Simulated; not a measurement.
# WSiH2+ (sextet): one geometry, many settings

Aim: run WSiH2+ (sextet) at one geometry under a spread of methods and options, and see what each costs and gives.

Computed with an electronic-structure code, Gaussian basis. Level: the settings change from run to run.

17 further runs of the same task are left out: 6 that didn't finish, 11 set aside as unsound or not needed.

### Step 1. What is computed

The geometry is a PBE0/def2-TZVP stationary point (not a proven minimum) of the parent state, kept for this charge and spin. No spin-orbit coupling is included. Elements past krypton take def2 core potentials.

4 atoms, charge 1, spin multiplicity 6.

Atoms are counted from 1 here; the program's logs count them from 0.

Bond lengths: W1–Si2 2.515 Å, Si2–H3 1.489 Å, Si2–H4 1.489 Å. Angles: W1–Si2–H3 124.8°, W1–Si2–H4 124.8°, H3–Si2–H4 110.4°.

### Step 2. MP2 on UHF/def2-SVP

Contents of in.yaml:

```yaml
crystal:
  periodic: [false, false, false]
  atoms:
    - {symbol: W, position_ang: [0.000000, 0.000000, 0.361868]}
    - {symbol: Si, position_ang: [0.000000, 0.000000, -2.153135]}
    - {symbol: H, position_ang: [0.000000, -1.223003, -3.003086]}
    - {symbol: H, position_ang: [0.000000, 1.223003, -3.003086]}
basis:
  gaussian: {orbitals: def2-SVP, fitting: {mean_field: def2-universal-jkfit}}
total_charge: 1
magnetization: {spin_polarized: true, initial_magnetization: 5}
correlation: {method: mp2, electrons: outside_noble_gas}
scf: {lower_state_search: off}
```

Command:

```sh
$ dft run in.yaml --threads 1 --pin off --events-out ev --progress --plain --max-ram 2393MiB
```

The program printed:

```text
Functional definition: HF
  name "HF"
  cite "Fock, Z. Phys. 61, 126 (1930) doi:10.1007/BF01340294"
  parent pbe
  exchange = exact_x
  correlation = 0
these checks for a lower state are left out or cut short: stability, starts, cluster_reference, orbital_swaps, neighbouring_geometries, increment
391 factors; integrals over basis functions are off by at most 3.5e-1 eV
mean field evaluation 1: about -9688.1056 eV, gradient 1.2e1 eV
mean field evaluation 2: about -9689.3168 eV, gradient 4.2e0 eV
mean field evaluation 4: about -9689.7160 eV, gradient 1.2e0 eV
mean field evaluation 8: about -9689.8180 eV, gradient 9.3e-3 eV
mean field -9689.81801323 eV, -356.0942439917 hartree, gradient 4.6e-6 eV, S^2 8.779375; 0 other end points of the search recorded, 0 dependent functions left out
9 core orbitals not correlated: weight in the atoms' cores, before any rotation towards them, 0.999 or more for the frozen orbitals, at most 0.000 for the correlated occupied ones
reference -9689.81801323 eV, -356.0942439917 hartree; 8, 3 occupied and 43, 48 virtual orbitals, 391 factors
second order -3.93905431 eV of doubles, -0.00000000 eV of singles
Total energy: -9693.75706755 eV, -356.2390015678 hartree
Checks for a lower state left out: stability, starts, cluster_reference, orbital_swaps, neighbouring_geometries, increment
```

Run time: 0.24 s. Hardware: 1 thread of Arm Neoverse V2, shared host.

From the report: ⟨S²⟩ of the determinant 8.779 (pure sextet: 8.75).

### Step 3. BCCD(T) on UHF/def2-SVP

Edit in.yaml of step 2 so:

```diff
@@ -8,6 +8,5 @@
 basis:
-  gaussian: {orbitals: def2-SVP, fitting: {mean_field: def2-universal-jkfit}}
+  gaussian: {orbitals: def2-SVP}
 total_charge: 1
 magnetization: {spin_polarized: true, initial_magnetization: 5}
-correlation: {method: mp2, electrons: outside_noble_gas}
-scf: {lower_state_search: off}
+correlation: {method: bccd_t, electrons: outside_noble_gas}
```

Launched as before.

The program printed (excerpt; [...] marks lines left out):

```text
Functional definition: HF
  name "HF"
  cite "Fock, Z. Phys. 61, 126 (1930) doi:10.1007/BF01340294"
  parent pbe
[...]
587 factors; integrals over basis functions are off by at most 1.2e-3 eV
[...]
mean field -9689.81781289 eV, -356.0942366293 hartree, gradient 2.6e-6 eV, S^2 8.779375; 19 other end points of the search recorded, 0 dependent functions left out
determinant -9689.81781289 eV, -356.0942366293 hartree, with singles and doubles -9694.63673253 eV, -356.2713286596 hartree
determinant -9687.85249876 eV, -356.0220126673 hartree, with singles and doubles -9692.53198050 eV, -356.1939804491 hartree
determinant -9687.85188508 eV, -356.0219901147 hartree, with singles and doubles -9692.52859594 eV, -356.1938560690 hartree
determinant -9687.84483561 eV, -356.0217310516 hartree, with singles and doubles -9692.52972745 eV, -356.1938976513 hartree
[...]
determinant -9687.41128000 eV, -356.0057981767 hartree, with singles and doubles -9691.89980284 eV, -356.1707483489 hartree
determinant -9687.39328627 eV, -356.0051369193 hartree, with singles and doubles -9692.00525177 eV, -356.1746235253 hartree
determinant -9686.54851670 eV, -355.9740922103 hartree, with singles and doubles -9691.78322027 eV, -356.1664640184 hartree
9 core orbitals not correlated: weight in the atoms' cores, before any rotation towards them, 0.999 or more for the frozen orbitals, at most 0.000 for the correlated occupied ones
reference -9689.81781289 eV, -356.0942366293 hartree; 8, 3 occupied and 43, 48 virtual orbitals, 587 factors
second order -3.94441953 eV of doubles, -0.00000000 eV of singles
cycle   1  -4.80644341 eV  change    1.2e-2 eV  update   1.4e-2
[...]
cycle  10  -4.80229083 eV  change    1.1e-6 eV  update   1.2e-5
perturbative correction -0.15957140 eV, -0.0058641409 hartree
Total energy: -9694.77967512 eV, -356.2765817031 hartree
```

Run time: 14 s. Hardware: 1 thread of Arm Neoverse V2, shared host.

From the report: ⟨S²⟩ of the determinant 8.779 (pure sextet: 8.75); correlation -4.9619 eV; largest double amplitude 0.06.

### Step 4. CCSD(T) on ROHF/def2-mTZVP

Edit in.yaml of step 3 so:

```diff
@@ -8,5 +8,6 @@
 basis:
-  gaussian: {orbitals: def2-SVP}
+  gaussian: {orbitals: def2-mTZVP}
 total_charge: 1
-magnetization: {spin_polarized: true, initial_magnetization: 5}
-correlation: {method: bccd_t, electrons: outside_noble_gas}
+magnetization: {spin_polarized: false, initial_magnetization: 5}
+correlation: {method: ccsd_t, electrons: outside_noble_gas}
+accuracy: high
```

Launched as before.

The program printed (excerpt; [...] marks lines left out):

```text
Functional definition: HF
  name "HF"
  cite "Fock, Z. Phys. 61, 126 (1930) doi:10.1007/BF01340294"
  parent pbe
[...]
1267 factors; integrals over basis functions are off by at most 3.8e-9 eV
[...]
mean field -9691.84008102 eV, -356.1685536122 hartree, gradient 6.4e-8 eV, S^2 8.750000; 18 other end points of the search recorded, 0 dependent functions left out
[...]
determinant -9691.84008102 eV, -356.1685536122 hartree, with singles and doubles -9695.36890883 eV, -356.2982356425 hartree
determinant -9689.92627517 eV, -356.0982225446 hartree, with singles and doubles -9693.25934427 eV, -356.2207105747 hartree
determinant -9689.92430921 eV, -356.0981502970 hartree, with singles and doubles -9693.26323304 eV, -356.2208534843 hartree
determinant -9689.89906672 eV, -356.0972226525 hartree, with singles and doubles -9693.25058368 eV, -356.2203886291 hartree
[...]
determinant -9689.65544544 eV, -356.0882697356 hartree, with singles and doubles -9693.01361268 eV, -356.2116801054 hartree
determinant -9689.62137255 eV, -356.0870175799 hartree, with singles and doubles -9692.86998485 eV, -356.2064018799 hartree
determinant -9688.73294289 eV, -356.0543683921 hartree, with singles and doubles -9692.74636760 eV, -356.2018590297 hartree
9 core orbitals not correlated: weight in the atoms' cores, before any rotation towards them, 0.999 or more for the frozen orbitals, at most 0.000 for the correlated occupied ones
reference -9691.84008102 eV, -356.1685536122 hartree; 8, 3 occupied and 47, 52 virtual orbitals, 1267 factors
second order -2.69366473 eV of doubles, -0.03414356 eV of singles
cycle   1  -3.51788649 eV  change   -1.3e-1 eV  update   2.2e-2
[...]
cycle  27  -3.53992063 eV  change   6.2e-10 eV  update  3.5e-10
perturbative correction -0.11732804 eV, -0.0043117259 hartree
Total energy: -9695.49732968 eV, -356.3029550217 hartree
```

It took 26 s on 1 thread of Arm Neoverse V2, shared host; peak memory 0.31 GiB.

From the report: correlation -3.6572 eV; T1 0.041; largest double amplitude 0.06.

### Step 5. All runs side by side

| level | correlated | functions | energy (eV) | time |
| --- | --- | --- | --- | --- |
| MP2 on UHF/def2-SVP | outside noble gas | 60 | -9693.7571 | 0.24 s |
| BCCD(T) on UHF/def2-SVP | outside noble gas | 60 | -9694.7797 | 14 s |
| CCSD(T) on ROHF/def2-mTZVP | outside noble gas | 64 | -9695.4973 | 26 s |

### Step 6. Summary of results

```
quantity                             value
    runs                                 3
quickest       MP2 on UHF/def2-SVP, 0.24 s
 slowest  CCSD(T) on ROHF/def2-mTZVP, 26 s
```

In words: Total energies in different bases, with other cores or another treatment of relativity can't be set against each other. CCSD(T) on ROHF/def2-mTZVP took 108 times as long as MP2 on UHF/def2-SVP; the jobs differ in more than the method.
